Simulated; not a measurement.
# C2H6Cl2S2Si: a spread of methods and bases

How do the results and run time of C2H6Cl2S2Si respond when the settings are drawn wide?

The runs use an electronic-structure code, Gaussian basis; the settings change from run to run.

## Step 1: The relaxed structure

The structure was relaxed beforehand with PBE0-D4 in a triple-zeta def2 set.

SMILES `CS[Si](Cl)(Cl)SC`, 13 atoms, charge 0, spin multiplicity 1.

Atoms are counted from 1 here; the program's logs count them from 0.

Bond lengths: C1–S2 1.816 Å, C1–H8 1.089 Å, C1–H9 1.089 Å, C1–H10 1.088 Å, S2–Si3 2.104 Å, Si3–Cl4 2.044 Å, Si3–Cl5 2.057 Å, Si3–S6 2.099 Å, S6–C7 1.819 Å, C7–H11 1.088 Å, C7–H12 1.089 Å, C7–H13 1.089 Å. Angles: S2–C1–H8 110.7°, S2–C1–H9 106.2°, S2–C1–H10 110.8°, H8–C1–H9 109.2°, H8–C1–H10 110.4°, H9–C1–H10 109.5°, C1–S2–Si3 101.3°, S2–Si3–Cl4 112.3°, S2–Si3–Cl5 109.4°, S2–Si3–S6 109.4°, Cl4–Si3–Cl5 106.8°, Cl4–Si3–S6 106.9°, Cl5–Si3–S6 112.1°, Si3–S6–C7 99.7°, S6–C7–H11 111.1°, S6–C7–H12 105.9°, S6–C7–H13 110.6°, H11–C7–H12 109.4° and more.

As a file:

```xyz
13
charge 0, multiplicity 1
C    -1.9164    1.6252    0.6854
S    -0.1835    1.1504    0.9499
Si    0.3124    0.3374   -0.9259
Cl    0.4314    1.7651   -2.3833
Cl   -1.1532   -0.9840   -1.5051
S     2.1991   -0.5753   -0.8121
C     1.8160   -1.9283    0.3417
H    -1.9967    2.3649   -0.1099
H    -2.2560    2.0676    1.6212
H    -2.5247    0.7528    0.4540
H     1.4714   -1.5414    1.2989
H     2.7492   -2.4715    0.4862
H     1.0715   -2.5977   -0.0862
```

## Step 2: r2SCAN0/STO-3G

Set apart from the defaults: atoms shaken by 0.08 Å, a grid of angular degree 47, D3(BJ) dispersion.

Input file in.yaml:

```yaml
crystal:
  periodic: [false, false, false]
  atoms:
    - {symbol: C, position_ang: [-1.895486, 1.597597, 0.776385]}
    - {symbol: S, position_ang: [-0.302881, 1.103038, 0.843173]}
    - {symbol: Si, position_ang: [0.382746, 0.412718, -0.865999]}
    - {symbol: Cl, position_ang: [0.312686, 1.791187, -2.395258]}
    - {symbol: Cl, position_ang: [-1.016449, -0.854603, -1.577362]}
    - {symbol: S, position_ang: [2.108143, -0.489239, -0.824623]}
    - {symbol: C, position_ang: [1.993308, -1.777683, 0.313680]}
    - {symbol: H, position_ang: [-1.855897, 2.327337, -0.047589]}
    - {symbol: H, position_ang: [-2.234613, 2.013660, 1.545656]}
    - {symbol: H, position_ang: [-2.693325, 0.866248, 0.484171]}
    - {symbol: H, position_ang: [1.463081, -1.688986, 1.314853]}
    - {symbol: H, position_ang: [2.739540, -2.279027, 0.478572]}
    - {symbol: H, position_ang: [0.992446, -2.526634, 0.021894]}
basis:
  gaussian: {orbitals: STO-3G, final_grid: {core_spheres: 20, valence_spheres: 16, degree: 47}}
hamiltonian: {xc: {name: r2SCAN0}, dispersion: d3bj}
output: {forces: true}
```

Launch:

```bash
> dft run in.yaml --threads 2 --pin off --events-out ev --progress --plain --max-ram 32768MiB --backend cpu
```

Log, cut to the lines that bear on the results:

```text
Warning: the engine holds no damping parameters fitted to this dispersion correction and functional, so the run takes those fitted to r2scan0 beside the three-body term, which d3bj leaves out (hamiltonian.dispersion, under Limitations)
Functional definition: r2SCAN0
  name "r2SCAN0"
  cite "Bursch, Neugebauer, Ehlert & Grimme, J. Chem. Phys. 156, 134105 (2022) doi:10.1063/5.0086040"
  cite "Furness, Kaplan, Ning, Perdew & Sun, J. Phys. Chem. Lett. 11, 8208 (2020) doi:10.1021/acs.jpclett.0c02405"
  cite "Furness, Kaplan, Ning, Perdew & Sun, J. Phys. Chem. Lett. 11, 9248 (2020) doi:10.1021/acs.jpclett.0c03077"
  parent r2scan
[...]
720 factors; integrals over basis functions are off by at most 3.1e-5 eV
[...]
mean field -56134.49883052 eV, -2062.9047826917 hartree, gradient 2.6e-5 eV, S^2 0.000000; 0 other end points of the search recorded, 0 dependent functions left out
[...]
reference -56134.49883595 eV, -2062.9047828913 hartree; 49, 49 occupied and 12, 12 virtual orbitals, 720 factors
Total energy: -56134.68740748 eV, -2062.9117127672 hartree
Atom 0 at    -1.895486     1.597597     0.776385 Å, force    -1.993059    -2.844306   -11.237530 eV/Å
Atom 1 at    -0.302881     1.103038     0.843173 Å, force     4.823940    -0.807796     5.874477 eV/Å
Atom 2 at     0.382746     0.412718    -0.865999 Å, force    -2.767685     1.087214    -1.771264 eV/Å
Atom 3 at     0.312686     1.791187    -2.395258 Å, force     0.569535     1.239531    -0.876333 eV/Å
Atom 4 at    -1.016449    -0.854603    -1.577362 Å, force    -2.200259    -2.273026    -0.938161 eV/Å
Atom 5 at     2.108143    -0.489239    -0.824623 Å, force     5.732238     0.378583    -1.344720 eV/Å
Atom 6 at     1.993308    -1.777683     0.313680 Å, force   -17.746356     1.202906     0.827319 eV/Å
Atom 7 at    -1.855897     2.327337    -0.047589 Å, force    -1.373806     0.286681     0.430714 eV/Å
Atom 8 at    -2.234613     2.013660     1.545656 Å, force    -2.741096     4.555521     8.501850 eV/Å
Atom 9 at    -2.693325     0.866248     0.484171 Å, force     1.133937     0.155288     0.155081 eV/Å
Atom 10 at     1.463081    -1.688986     1.314853 Å, force     1.764475     1.891570    -0.658249 eV/Å
Atom 11 at     2.739540    -2.279027     0.478572 Å, force    10.414313    -6.660001     1.327664 eV/Å
Atom 12 at     0.992446    -2.526634     0.021894 Å, force     4.383824     1.787834    -0.290849 eV/Å
Dipole moment:     0.134739    -0.088198     0.741254 e Å
```

Wall time 3.4 s (2 threads of AMD EPYC 7R13, shared host).

Largest force 17.806 eV/Å, dipole 3.64 D.

## Step 3: PBE-QIDH/cc-pVDZ

Input file in.yaml:

```yaml
crystal:
  periodic: [false, false, false]
  atoms:
    - {symbol: C, position_ang: [-1.916359, 1.625215, 0.685445]}
    - {symbol: S, position_ang: [-0.183465, 1.150410, 0.949870]}
    - {symbol: Si, position_ang: [0.312404, 0.337418, -0.925940]}
    - {symbol: Cl, position_ang: [0.431351, 1.765086, -2.383262]}
    - {symbol: Cl, position_ang: [-1.153196, -0.984022, -1.505070]}
    - {symbol: S, position_ang: [2.199086, -0.575319, -0.812063]}
    - {symbol: C, position_ang: [1.816002, -1.928320, 0.341669]}
    - {symbol: H, position_ang: [-1.996693, 2.364935, -0.109857]}
    - {symbol: H, position_ang: [-2.256042, 2.067617, 1.621200]}
    - {symbol: H, position_ang: [-2.524689, 0.752786, 0.453959]}
    - {symbol: H, position_ang: [1.471394, -1.541378, 1.298884]}
    - {symbol: H, position_ang: [2.749160, -2.471491, 0.486177]}
    - {symbol: H, position_ang: [1.071547, -2.597734, -0.086214]}
basis:
  gaussian: {orbitals: cc-pVDZ}
hamiltonian: {xc: {name: PBE-QIDH}}
output: {forces: true}
```

Launched as before.

Log, cut to the lines that bear on the results:

```text
Functional definition: PBE-QIDH
  name "PBE-QIDH"
  cite "Brémond, Sancho-García, Pérez-Jiménez & Adamo, J. Chem. Phys. 141, 031101 (2014) doi:10.1063/1.4890314"
  cite "Perdew, Burke & Ernzerhof, Phys. Rev. Lett. 77, 3865 (1996) doi:10.1103/PhysRevLett.77.3865"
[...]
1482 factors; integrals over basis functions are off by at most 8.5e-4 eV
[...]
mean field -56725.02293716 eV, -2084.6061433392 hartree, gradient 5.8e-6 eV, S^2 0.000000; 0 other end points of the search recorded, 0 dependent functions left out
27 core orbitals not correlated: weight in the atoms' cores, before any rotation towards them, 1.000 or more for the frozen orbitals, at most 0.000 for the correlated occupied ones
reference -56725.02295016 eV, -2084.6061438167 hartree; 22, 22 occupied and 99, 99 virtual orbitals, 1482 factors
second order -28.32848543 eV of doubles, -0.00000000 eV of singles
[...]
Atom 3 at     0.431351     1.765086    -2.383262 Å, force     0.013855     0.266519    -0.270553 eV/Å
Atom 4 at    -1.153196    -0.984022    -1.505070 Å, force    -0.255115    -0.232455    -0.100016 eV/Å
Atom 5 at     2.199086    -0.575319    -0.812063 Å, force     0.257112    -0.031006    -0.078265 eV/Å
Atom 6 at     1.816002    -1.928320     0.341669 Å, force     0.012567     0.065485    -0.049931 eV/Å
Atom 7 at    -1.996693     2.364935    -0.109857 Å, force    -0.015335     0.138576    -0.142734 eV/Å
Atom 8 at    -2.256042     2.067617     1.621200 Å, force    -0.052308     0.070758     0.146780 eV/Å
Atom 9 at    -2.524689     0.752786     0.453959 Å, force    -0.115888    -0.160335    -0.040215 eV/Å
Atom 10 at     1.471394    -1.541378     1.298884 Å, force    -0.062268     0.070243     0.183548 eV/Å
Atom 11 at     2.749160    -2.471491     0.486177 Å, force     0.146709    -0.087068     0.022723 eV/Å
Atom 12 at     1.071547    -2.597734    -0.086214 Å, force    -0.135383    -0.126260    -0.078677 eV/Å
Dipole moment:    -0.231771    -0.166071     0.380382 e Å
```

It took 15 s on 2 threads of AMD EPYC 7R13, shared host.

Largest force 0.380 eV/Å, dipole 2.28 D.

## Step 4: B3LYP5/cc-pVDZ

This run has finite nuclei, high accuracy.

in.yaml, as its differences from that of step 3:

```diff
@@ -17,4 +17,5 @@
 basis:
-  gaussian: {orbitals: cc-pVDZ}
-hamiltonian: {xc: {name: PBE-QIDH}}
+  gaussian: {orbitals: cc-pVDZ, nuclear_model: gaussian}
+hamiltonian: {xc: {name: B3LYP5}}
+accuracy: high
 output: {forces: true}
```

Launched as before.

Log, cut to the lines that bear on the results:

```text
Functional definition: B3LYP5
  name "B3LYP5"
  cite "Stephens, Devlin, Chabalowski & Frisch, J. Phys. Chem. 98, 11623 (1994) doi:10.1021/j100096a001"
  cite "Becke, Phys. Rev. A 38, 3098 (1988) doi:10.1103/PhysRevA.38.3098"
  cite "Lee, Yang & Parr, Phys. Rev. B 37, 785 (1988) doi:10.1103/PhysRevB.37.785"
  cite "Vosko, Wilk & Nusair, Can. J. Phys. 58, 1200 (1980) doi:10.1139/p80-159"
[...]
3583 factors; integrals over basis functions are off by at most 2.3e-8 eV
[...]
mean field -56762.06518281 eV, -2085.9674207586 hartree, gradient 7.5e-8 eV, S^2 0.000000; 0 other end points of the search recorded, 0 dependent functions left out
[...]
reference -56762.06523306 eV, -2085.9674226053 hartree; 49, 49 occupied and 99, 99 virtual orbitals, 3583 factors
Total energy: -56762.06523306 eV, -2085.9674226053 hartree
[...]
Atom 3 at     0.431351     1.765086    -2.383262 Å, force     0.058624     0.656691    -0.675314 eV/Å
Atom 4 at    -1.153196    -0.984022    -1.505070 Å, force    -0.654489    -0.599665    -0.287799 eV/Å
Atom 5 at     2.199086    -0.575319    -0.812063 Å, force     0.726441     0.121683    -0.331290 eV/Å
Atom 6 at     1.816002    -1.928320     0.341669 Å, force     0.018120    -0.194427     0.146054 eV/Å
Atom 7 at    -1.996693     2.364935    -0.109857 Å, force    -0.054016     0.247483    -0.250290 eV/Å
Atom 8 at    -2.256042     2.067617     1.621200 Å, force    -0.122341     0.141378     0.280777 eV/Å
Atom 9 at    -2.524689     0.752786     0.453959 Å, force    -0.223041    -0.263087    -0.072002 eV/Å
Atom 10 at     1.471394    -1.541378     1.298884 Å, force    -0.108526     0.094416     0.323114 eV/Å
Atom 11 at     2.749160    -2.471491     0.486177 Å, force     0.279100    -0.181437     0.056487 eV/Å
Atom 12 at     1.071547    -2.597734    -0.086214 Å, force    -0.234973    -0.236661    -0.115120 eV/Å
Dipole moment:    -0.206548    -0.154296     0.364440 e Å
```

Wall time 20 s (2 threads of AMD EPYC 7R13, shared host); peak memory 1 GiB.

Largest force 0.944 eV/Å, dipole 2.14 D.

## Step 5: wB97X/6-31G

in.yaml, as its differences from that of step 4:

```diff
@@ -17,5 +17,4 @@
 basis:
-  gaussian: {orbitals: cc-pVDZ, nuclear_model: gaussian}
-hamiltonian: {xc: {name: B3LYP5}}
-accuracy: high
+  gaussian: {orbitals: 6-31G}
+hamiltonian: {xc: {name: wB97X}}
 output: {forces: true}
```

The command is unchanged.

Log, cut to the lines that bear on the results:

```text
Functional definition: wB97X
  name "wB97X"
  cite "Chai & Head-Gordon, J. Chem. Phys. 128, 084106 (2008) doi:10.1063/1.2834918"
  cite "Becke, J. Chem. Phys. 107, 8554 (1997) doi:10.1063/1.475007"
[...]
  # The coefficients of nought are those of the uniform gas.
[...]
      + exact_x_lr(omega)
[...]
      + integral(e_c_pw_opposite_spin*poly(b97_u_opposite, 1, cos1, cos2, cos3, cos4))
1146 factors; integrals over basis functions are off by at most 1.9e-4 eV
394 factors; integrals over basis functions are off by at most 3.6e-6 eV
[...]
mean field -56761.52216428 eV, -2085.9474651958 hartree, gradient 2.7e-5 eV, S^2 0.000000; 0 other end points of the search recorded, 0 dependent functions left out
[...]
reference -56761.52213317 eV, -2085.9474640526 hartree; 49, 49 occupied and 46, 46 virtual orbitals, 1146 factors
Total energy: -56761.52213317 eV, -2085.9474640526 hartree
[...]
Atom 3 at     0.431351     1.765086    -2.383262 Å, force     0.083269     1.613001    -1.602177 eV/Å
Atom 4 at    -1.153196    -0.984022    -1.505070 Å, force    -1.578291    -1.453486    -0.623974 eV/Å
Atom 5 at     2.199086    -0.575319    -0.812063 Å, force     1.541787     0.146226    -0.655719 eV/Å
Atom 6 at     1.816002    -1.928320     0.341669 Å, force    -0.039485    -0.803199     0.620010 eV/Å
Atom 7 at    -1.996693     2.364935    -0.109857 Å, force    -0.065015     0.042651    -0.035179 eV/Å
Atom 8 at    -2.256042     2.067617     1.621200 Å, force    -0.073413     0.007391    -0.039477 eV/Å
Atom 9 at    -2.524689     0.752786     0.453959 Å, force    -0.102233    -0.007162    -0.007239 eV/Å
Atom 10 at     1.471394    -1.541378     1.298884 Å, force    -0.018033    -0.031038     0.086742 eV/Å
Atom 11 at     2.749160    -2.471491     0.486177 Å, force    -0.048282    -0.056157     0.053667 eV/Å
Atom 12 at     1.071547    -2.597734    -0.086214 Å, force    -0.033134    -0.093282     0.031423 eV/Å
Dipole moment:    -0.313329    -0.214413     0.523454 e Å
```

It took 8.5 s on 2 threads of AMD EPYC 7R13, shared host.

Largest force 2.275 eV/Å, dipole 3.11 D.

## Step 6: B2PLYP/def2-SVP

Options: unrestricted orbitals, atoms shaken by 0.03 Å.

Input file in.yaml:

```yaml
crystal:
  periodic: [false, false, false]
  atoms:
    - {symbol: C, position_ang: [-1.885614, 1.627612, 0.651301]}
    - {symbol: S, position_ang: [-0.224957, 1.158020, 0.934372]}
    - {symbol: Si, position_ang: [0.309286, 0.326742, -0.906828]}
    - {symbol: Cl, position_ang: [0.429348, 1.779288, -2.395553]}
    - {symbol: Cl, position_ang: [-1.194110, -1.016325, -1.514577]}
    - {symbol: S, position_ang: [2.180244, -0.545321, -0.833257]}
    - {symbol: C, position_ang: [1.846789, -1.909931, 0.445753]}
    - {symbol: H, position_ang: [-1.984878, 2.367226, -0.137073]}
    - {symbol: H, position_ang: [-2.238856, 2.048121, 1.558132]}
    - {symbol: H, position_ang: [-2.524629, 0.724415, 0.481086]}
    - {symbol: H, position_ang: [1.449092, -1.512833, 1.297563]}
    - {symbol: H, position_ang: [2.691961, -2.449313, 0.500468]}
    - {symbol: H, position_ang: [1.075095, -2.581881, -0.109683]}
basis:
  gaussian: {orbitals: def2-SVP}
magnetization: {spin_polarized: true, initial_magnetization: 0}
hamiltonian: {xc: {name: B2PLYP}}
```

Launched as before.

Log, cut to the lines that bear on the results:

```text
Functional definition: B2PLYP
  name "B2PLYP"
  cite "Grimme, J. Chem. Phys. 124, 034108 (2006) doi:10.1063/1.2148954"
  cite "Becke, Phys. Rev. A 38, 3098 (1988) doi:10.1103/PhysRevA.38.3098"
  cite "Lee, Yang & Parr, Phys. Rev. B 37, 785 (1988) doi:10.1103/PhysRevB.37.785"
[...]
1408 factors; integrals over basis functions are off by at most 1.2e-3 eV
[...]
mean field -56720.68334146 eV, -2084.4466661388 hartree, gradient 5.3e-6 eV, S^2 0.000000; 0 other end points of the search recorded, 0 dependent functions left out
27 core orbitals not correlated: weight in the atoms' cores, before any rotation towards them, 1.000 or more for the frozen orbitals, at most 0.000 for the correlated occupied ones
reference -56720.68353133 eV, -2084.4466731161 hartree; 22, 22 occupied and 99, 99 virtual orbitals, 1408 factors
second order -30.24276167 eV of doubles, -0.00000000 eV of singles
Total energy: -56728.84907698 eV, -2084.7467513839 hartree
```

Wall time 8 s (2 threads of AMD EPYC 7R13, shared host).

⟨S²⟩ 0.000.

## Step 7: wB97X/def2-mTZVP

Set apart from the defaults: coordinates scaled by 1.05, the search for lower states set to light.

Input file in.yaml:

```yaml
crystal:
  periodic: [false, false, false]
  atoms:
    - {symbol: C, position_ang: [-2.012177, 1.706475, 0.719718]}
    - {symbol: S, position_ang: [-0.192639, 1.207931, 0.997364]}
    - {symbol: Si, position_ang: [0.328024, 0.354289, -0.972237]}
    - {symbol: Cl, position_ang: [0.452919, 1.853341, -2.502426]}
    - {symbol: Cl, position_ang: [-1.210856, -1.033223, -1.580323]}
    - {symbol: S, position_ang: [2.309040, -0.604085, -0.852666]}
    - {symbol: C, position_ang: [1.906802, -2.024736, 0.358753]}
    - {symbol: H, position_ang: [-2.096528, 2.483181, -0.115350]}
    - {symbol: H, position_ang: [-2.368845, 2.170998, 1.702260]}
    - {symbol: H, position_ang: [-2.650923, 0.790425, 0.476657]}
    - {symbol: H, position_ang: [1.544964, -1.618447, 1.363828]}
    - {symbol: H, position_ang: [2.886618, -2.595065, 0.510486]}
    - {symbol: H, position_ang: [1.125124, -2.727621, -0.090525]}
basis:
  gaussian: {orbitals: def2-mTZVP}
hamiltonian: {xc: {name: wB97X}}
scf: {lower_state_search: light}
output: {forces: true}
```

The command is unchanged.

Log, cut to the lines that bear on the results:

```text
Functional definition: wB97X
  name "wB97X"
  cite "Chai & Head-Gordon, J. Chem. Phys. 128, 084106 (2008) doi:10.1063/1.2834918"
  cite "Becke, J. Chem. Phys. 107, 8554 (1997) doi:10.1063/1.475007"
[...]
  # The coefficients of nought are those of the uniform gas.
[...]
      + exact_x_lr(omega)
[...]
      + integral(e_c_pw_opposite_spin*poly(b97_u_opposite, 1, cos1, cos2, cos3, cos4))
1503 factors; integrals over basis functions are off by at most 1.1e-3 eV
456 factors; integrals over basis functions are off by at most 7.0e-6 eV
[...]
mean field -56769.80077703 eV, -2086.2516986028 hartree, gradient 4.9e-5 eV, S^2 0.000000; 0 other end points of the search recorded, 0 dependent functions left out
[...]
reference -56769.80073681 eV, -2086.2516971247 hartree; 49, 49 occupied and 117, 117 virtual orbitals, 1503 factors
Total energy: -56769.80073681 eV, -2086.2516971247 hartree
[...]
Atom 3 at     0.452919     1.853341    -2.502426 Å, force    -0.126586    -1.152539     1.168224 eV/Å
Atom 4 at    -1.210856    -1.033223    -1.580323 Å, force     1.129070     1.032384     0.448107 eV/Å
Atom 5 at     2.309040    -0.604085    -0.852666 Å, force    -1.663594    -0.383683     0.760710 eV/Å
Atom 6 at     1.906802    -2.024736     0.358753 Å, force    -0.041864    -0.292736     0.211931 eV/Å
Atom 7 at    -2.096528     2.483181    -0.115350 Å, force     0.182210    -1.161409     1.231478 eV/Å
Atom 8 at    -2.368845     2.170998     1.702260 Å, force     0.596098    -0.708676    -1.447717 eV/Å
Atom 9 at    -2.650923     0.790425     0.476657 Å, force     0.995124     1.328005     0.355061 eV/Å
Atom 10 at     1.544964    -1.618447     1.363828 Å, force     0.538127    -0.552245    -1.504973 eV/Å
Atom 11 at     2.886618    -2.595065     0.510486 Å, force    -1.443035     0.896792    -0.264359 eV/Å
Atom 12 at     1.125124    -2.727621    -0.090525 Å, force     1.153987     1.074733     0.626334 eV/Å
Dipole moment:    -0.241972    -0.186654     0.466224 e Å
```

Wall time 12 s (2 threads of AMD EPYC 7R13, shared host).

Largest force 1.869 eV/Å, dipole 2.68 D.

## Step 8: B97/x2c-TZVPPall

Input file in.yaml:

```yaml
crystal:
  periodic: [false, false, false]
  atoms:
    - {symbol: C, position_ang: [-1.916359, 1.625215, 0.685445]}
    - {symbol: S, position_ang: [-0.183465, 1.150410, 0.949870]}
    - {symbol: Si, position_ang: [0.312404, 0.337418, -0.925940]}
    - {symbol: Cl, position_ang: [0.431351, 1.765086, -2.383262]}
    - {symbol: Cl, position_ang: [-1.153196, -0.984022, -1.505070]}
    - {symbol: S, position_ang: [2.199086, -0.575319, -0.812063]}
    - {symbol: C, position_ang: [1.816002, -1.928320, 0.341669]}
    - {symbol: H, position_ang: [-1.996693, 2.364935, -0.109857]}
    - {symbol: H, position_ang: [-2.256042, 2.067617, 1.621200]}
    - {symbol: H, position_ang: [-2.524689, 0.752786, 0.453959]}
    - {symbol: H, position_ang: [1.471394, -1.541378, 1.298884]}
    - {symbol: H, position_ang: [2.749160, -2.471491, 0.486177]}
    - {symbol: H, position_ang: [1.071547, -2.597734, -0.086214]}
basis:
  gaussian: {orbitals: x2c-TZVPPall}
hamiltonian: {xc: {name: B97}}
```

Launch:

```bash
> dft run in.yaml --threads 2 --pin off --events-out ev --progress --plain --max-ram 32768MiB --backend cuda --devices 0, --max-vram 18GiB
```

Log, cut to the lines that bear on the results:

```text
Functional definition: B97
  name "B97"
  cite "Becke, J. Chem. Phys. 107, 8554 (1997) doi:10.1063/1.475007"
[...]
      + integral(e_c_pw_opposite_spin*poly(b97_u_opposite, cos0, cos1, cos2))
2218 factors; their error is unknown
[...]
mean field -56918.95660062 eV, -2091.7330740184 hartree, gradient 2.3e-5 eV, S^2 0.000000; 0 other end points of the search recorded, 0 dependent functions left out
reference -56918.95662986 eV, -2091.7330750930 hartree; 49, 49 occupied and 307, 307 virtual orbitals, 2218 factors
Total energy: -56918.95662986 eV, -2091.7330750930 hartree
Relativity: scalar
```

Wall time 13 s (1 × H100 (card shared with other runs) with 2 threads of AMD EPYC 7R13, shared host); peak host memory 0.93 GiB.

[end of part 1 of 2]
